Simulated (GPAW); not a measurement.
# TiAu (Pm-3m) in GPAW: notebook, part 2 of 2

GPAW 26.7.0. The steps go on from the part before.

## (4) Relaxation of cell and atoms, PBEsol, target pressure 30 GPa, at which the enthalpy is minimised

The input, run.py:

```python
from ase import Atoms
from ase.filters import FrechetCellFilter
from ase.io import write
from ase.optimize import BFGS
from ase.units import GPa
from gpaw import GPAW, PW, setup_paths

setup_paths.insert(0, '.')

atoms = Atoms(['Au', 'Ti'],
              cell=[[3.254, 0.0, 0.0],
                    [0.0, 3.254, 0.0],
                    [0.0, 0.0, 3.254]],
              scaled_positions=[[0.0, 0.0, 0.0],
                                [0.5, 0.5, 0.5]],
              pbc=True)

calc = GPAW(mode=PW(600),
            xc='PBEsol',
            kpts={'size': (8, 8, 8), 'gamma': True},
            occupations={'name': 'fermi-dirac', 'width': 0.05},
            nbands=24,
            convergence={'density': 1e-05, 'forces': 0.0001},
            maxiter=150,
            txt='gpaw.txt')
atoms.calc = calc
opt = BFGS(FrechetCellFilter(atoms, scalar_pressure=30 * GPa), trajectory='relax.traj', logfile='-')
done = opt.run(fmax=0.02, steps=60)
calc.write('gs.gpw')
write('result.traj', atoms)
print('Converged:', done)
print('Cell:', atoms.cell.cellpar().round(4))
print('Volume:', round(atoms.get_volume(), 4))
print(atoms.get_scaled_positions().round(5))
```

Potentials or basis: PAW data sets generated in the run's folder for this functional, pw.

The run is started by

```
gpaw-setup -f PBEsol Au Ti
OMP_NUM_THREADS=1 python run.py
```

gpaw.txt:

```text
__  _  _
 | _ |_)|_||  |
 |__||  | ||/\| - 26.7.0

Input parameters:
  mode=PW(ecut=600.0),
  convergence={'density': 1e-05, 'forces': 0.0001},
  kpts=MonkhorstPack(size=(8, 8, 8), gamma=True),
  maxiter=150,
  nbands=24,
  occupations=Occupations(name='fermi-dirac', width=0.05),
  xc=XC(name='PBEsol')

Diagonalizing LCAO Hamiltonian
Converting LCAO to pw mode
   .-------.
  /|       |
 * |       |
 | |  Ti   |
 | .-------.
 |/       /
 Au------*

Atoms  # Å, Bohr magnetons
|   | symbol |        x |        y |        z |    initial magnetic moments |
|---|--------|----------|----------|----------|-----------------------------|
| 0 |     Au | 0.000000 | 0.000000 | 0.000000 | ( 0.0000,  0.0000,  0.0000) |
| 1 |     Ti | 1.627000 | 1.627000 | 1.627000 | ( 0.0000,  0.0000,  0.0000) |

Unit cell  # Å
| periodic |        x |        y |        z |  lengths |    angles |
|----------|----------|----------|----------|----------|-----------|
|      yes | 3.254000 | 0.000000 | 0.000000 | 3.254000 | 90.000000 |
|      yes | 0.000000 | 3.254000 | 0.000000 | 3.254000 | 90.000000 |
|      yes | 0.000000 | 0.000000 | 3.254000 | 3.254000 | 90.000000 |

Number of symmetries: 48
Symmetry operations  # r_c * U_cc + t_c -> r_c
|    | kind |            matrix            |
|----|------|------------------------------|
|  0 |  E   |  1, 0, 0,  0, 1, 0,  0, 0, 1 |
|  1 |  σ   |  1, 0, 0,  0, 1, 0,  0, 0,-1 |
|  2 |  σ   |  1, 0, 0,  0, 0, 1,  0, 1, 0 |
|  3 |  C4  |  1, 0, 0,  0, 0, 1,  0,-1, 0 |
|  4 |  C4  |  1, 0, 0,  0, 0,-1,  0, 1, 0 |
|  5 |  σ   |  1, 0, 0,  0, 0,-1,  0,-1, 0 |
|  6 |  σ   |  1, 0, 0,  0,-1, 0,  0, 0, 1 |
|  7 |  C2  |  1, 0, 0,  0,-1, 0,  0, 0,-1 |
|  8 |  σ   |  0, 1, 0,  1, 0, 0,  0, 0, 1 |
[... 232 lines left out ...]
No gap
No difference between direct/indirect transitions

Stress tensor  # eV/Ang^3
|        x |        y |        z |
|----------|----------|----------|
| 0.027952 | 0.000000 | 0.000000 |
| 0.000000 | 0.027952 | 0.000000 |
[... 563 lines left out ...]
Forces  # eV/Ang
|        x |       y |       z |
|----------|---------|---------|
|  0.00000 | 0.00000 | 0.00000 |  # Au   0
| -0.00000 | 0.00000 | 0.00000 |  # Ti   1

Interpolating wave functions to new cell

            Ti

       Au

Atoms  # Å, Bohr magnetons
|   | symbol |         x |         y |         z |    initial magnetic moments |
|---|--------|-----------|-----------|-----------|-----------------------------|
| 0 |     Au | -0.000000 | -0.000000 | -0.000000 | ( 0.0000,  0.0000,  0.0000) |
| 1 |     Ti |  1.540718 |  1.540718 |  1.540718 | ( 0.0000,  0.0000,  0.0000) |

Unit cell  # Å
| periodic |         x |         y |        z |  lengths |    angles |
|----------|-----------|-----------|----------|----------|-----------|
|      yes |  3.081437 | -0.000000 | 0.000000 | 3.081437 | 90.000000 |
|      yes | -0.000000 |  3.081437 | 0.000000 | 3.081437 | 90.000000 |
|      yes | -0.000000 |  0.000000 | 3.081437 | 3.081437 | 90.000000 |

Number of symmetries: 48
Symmetry operations  # r_c * U_cc + t_c -> r_c
|    | kind |            matrix            |
|----|------|------------------------------|
|  0 |  E   |  1, 0, 0,  0, 1, 0,  0, 0, 1 |
|  1 |  σ   |  1, 0, 0,  0, 1, 0,  0, 0,-1 |
|  2 |  σ   |  1, 0, 0,  0, 0, 1,  0, 1, 0 |
|  3 |  C4  |  1, 0, 0,  0, 0, 1,  0,-1, 0 |
|  4 |  C4  |  1, 0, 0,  0, 0,-1,  0, 1, 0 |
|  5 |  σ   |  1, 0, 0,  0, 0,-1,  0,-1, 0 |
|  6 |  σ   |  1, 0, 0,  0,-1, 0,  0, 0, 1 |
|  7 |  C2  |  1, 0, 0,  0,-1, 0,  0, 0,-1 |
|  8 |  σ   |  0, 1, 0,  1, 0, 0,  0, 0, 1 |
[... 233 lines left out ...]
Stress tensor  # eV/Ang^3
|         x |         y |         z |
|-----------|-----------|-----------|
| -0.184450 |  0.000000 |  0.000000 |
|  0.000000 | -0.184450 |  0.000000 |
|  0.000000 |  0.000000 | -0.184450 |

Forces  # eV/Ang
|       x |        y |       z |
|---------|----------|---------|
| 0.00000 | -0.00000 | 0.00000 |  # Au   0
| 0.00000 |  0.00000 | 0.00000 |  # Ti   1

Interpolating wave functions to new cell

            Ti

       Au

Atoms  # Å, Bohr magnetons
|   | symbol |         x |         y |         z |    initial magnetic moments |
|---|--------|-----------|-----------|-----------|-----------------------------|
| 0 |     Au | -0.000000 | -0.000000 | -0.000000 | ( 0.0000,  0.0000,  0.0000) |
| 1 |     Ti |  1.539943 |  1.539943 |  1.539943 | ( 0.0000,  0.0000,  0.0000) |

Unit cell  # Å
| periodic |         x |         y |         z |  lengths |    angles |
|----------|-----------|-----------|-----------|----------|-----------|
|      yes |  3.079886 | -0.000000 |  0.000000 | 3.079886 | 90.000000 |
|      yes | -0.000000 |  3.079886 | -0.000000 | 3.079886 | 90.000000 |
|      yes | -0.000000 | -0.000000 |  3.079886 | 3.079886 | 90.000000 |

Number of symmetries: 48
Symmetry operations  # r_c * U_cc + t_c -> r_c
|    | kind |            matrix            |
|----|------|------------------------------|
|  0 |  E   |  1, 0, 0,  0, 1, 0,  0, 0, 1 |
|  1 |  σ   |  1, 0, 0,  0, 1, 0,  0, 0,-1 |
|  2 |  σ   |  1, 0, 0,  0, 0, 1,  0, 1, 0 |
|  3 |  C4  |  1, 0, 0,  0, 0, 1,  0,-1, 0 |
|  4 |  C4  |  1, 0, 0,  0, 0,-1,  0, 1, 0 |
|  5 |  σ   |  1, 0, 0,  0, 0,-1,  0,-1, 0 |
|  6 |  σ   |  1, 0, 0,  0,-1, 0,  0, 0, 1 |
|  7 |  C2  |  1, 0, 0,  0,-1, 0,  0, 0,-1 |
|  8 |  σ   |  0, 1, 0,  1, 0, 0,  0, 0, 1 |
[... 231 lines left out ...]
Stress tensor  # eV/Ang^3
|         x |         y |         z |
|-----------|-----------|-----------|
| -0.187187 |  0.000000 |  0.000000 |
|  0.000000 | -0.187187 | -0.000000 |
|  0.000000 | -0.000000 | -0.187187 |

Forces  # eV/Ang
|        x |        y |        z |
|----------|----------|----------|
| -0.00000 |  0.00000 | -0.00000 |  # Au   0
| -0.00000 | -0.00000 | -0.00000 |  # Ti   1

# Writing to gs.gpw (mode='')
```

Run time: 69 s. Hardware: 1 thread of Arm Neoverse V2, shared host; peak memory 0.22 GiB.

Results:

| Property | Result |
| --- | --- |
| Free energy | -11.3501 eV |
| Relaxed volume | 14.61 Å³/atom |
| Relaxed cell | a = 3.080 Å, b = 3.080 Å, c = 3.080 Å, α = 90.00°, β = 90.00°, γ = 90.00° |
| Space group after relaxing (to 0.05 Å) | Pm-3m (No. 221) |
| Energy change on relaxing (the enthalpy is what falls) | +173.3 meV/atom |
| Ionic steps | 5 |
| Pressure after relaxing | 30.0 GPa |
| Band gap on the k mesh | none (metal or under the smearing width) |

The path:
```
step  energy change (eV)  largest force (eV/Å)  pressure (GPa)  volume (Å³)
   1              0.0000                0.0000           -4.48        34.46
   2              0.0355                0.0000            9.00        31.82
   3              0.4455                0.0000           35.02        28.73
   4              0.3384                0.0000           29.55        29.26
   5              0.3466                0.0000           29.99        29.21
```

Final structure:
```
Au Ti
1.0
     3.07989    0.00000    0.00000
     0.00000    3.07989    0.00000
     0.00000    0.00000    3.07989
Au Ti
1 1
Cartesian
  0.0000 0.0000 0.0000
  1.5399 1.5399 1.5399
```

Levels at points of the mesh, in eV from the Fermi level:
```csv
k point,band 10,band 11,band 12,band 13,band 14,band 15
"(0.00, 0.00, 0.00)",-5.01,0.32,0.32,2.44,2.44,2.44
"(0.50, 0.00, 0.00)",-4.54,-2.46,-1.19,0.18,0.18,1.71
"(0.50, 0.50, 0.00)",-2.22,-0.49,-0.49,0.87,2.48,2.48
"(0.50, 0.50, 0.50)",-2.53,-2.53,-2.53,2.71,2.71,3.17
```

Caveat: with these Cu and Au data sets, volumes or pressures lay over 1.5 % or 2 GPa off other programs in two to four cells of ten; the real-space grid changes only in steps as the cell moves; the volume moved by over 15 % at a fixed basis, so the end points are rough. The run has no spin-orbit coupling, so splittings on Au are missing.

## (5) Summary

```csv
cell,target pressure,gap on the mesh (eV),pressure (GPa)
relaxed to 10 GPa,10 GPa,none,9.9
relaxed to 20 GPa,20 GPa,none,20.0
relaxed to 30 GPa,30 GPa,none,30.0
```

Alike in all rows: task relaxation of cell and atoms; level PBEsol; potentials or basis PAW data sets generated in the run's folder for this functional, pw; no spin polarisation; k mesh 8 × 8 × 8; cutoff (eV) 600; smearing fermi-dirac 0.05 eV.

Caveats: with these Cu and Au data sets, volumes or pressures lay over 1.5 % or 2 GPa off other programs in two to four cells of ten; the real-space grid changes only in steps as the cell moves; the volume moved by over 15 % at a fixed basis, so the end points are rough (some runs).

Absolute energies hang on the potentials; compare differences alone.
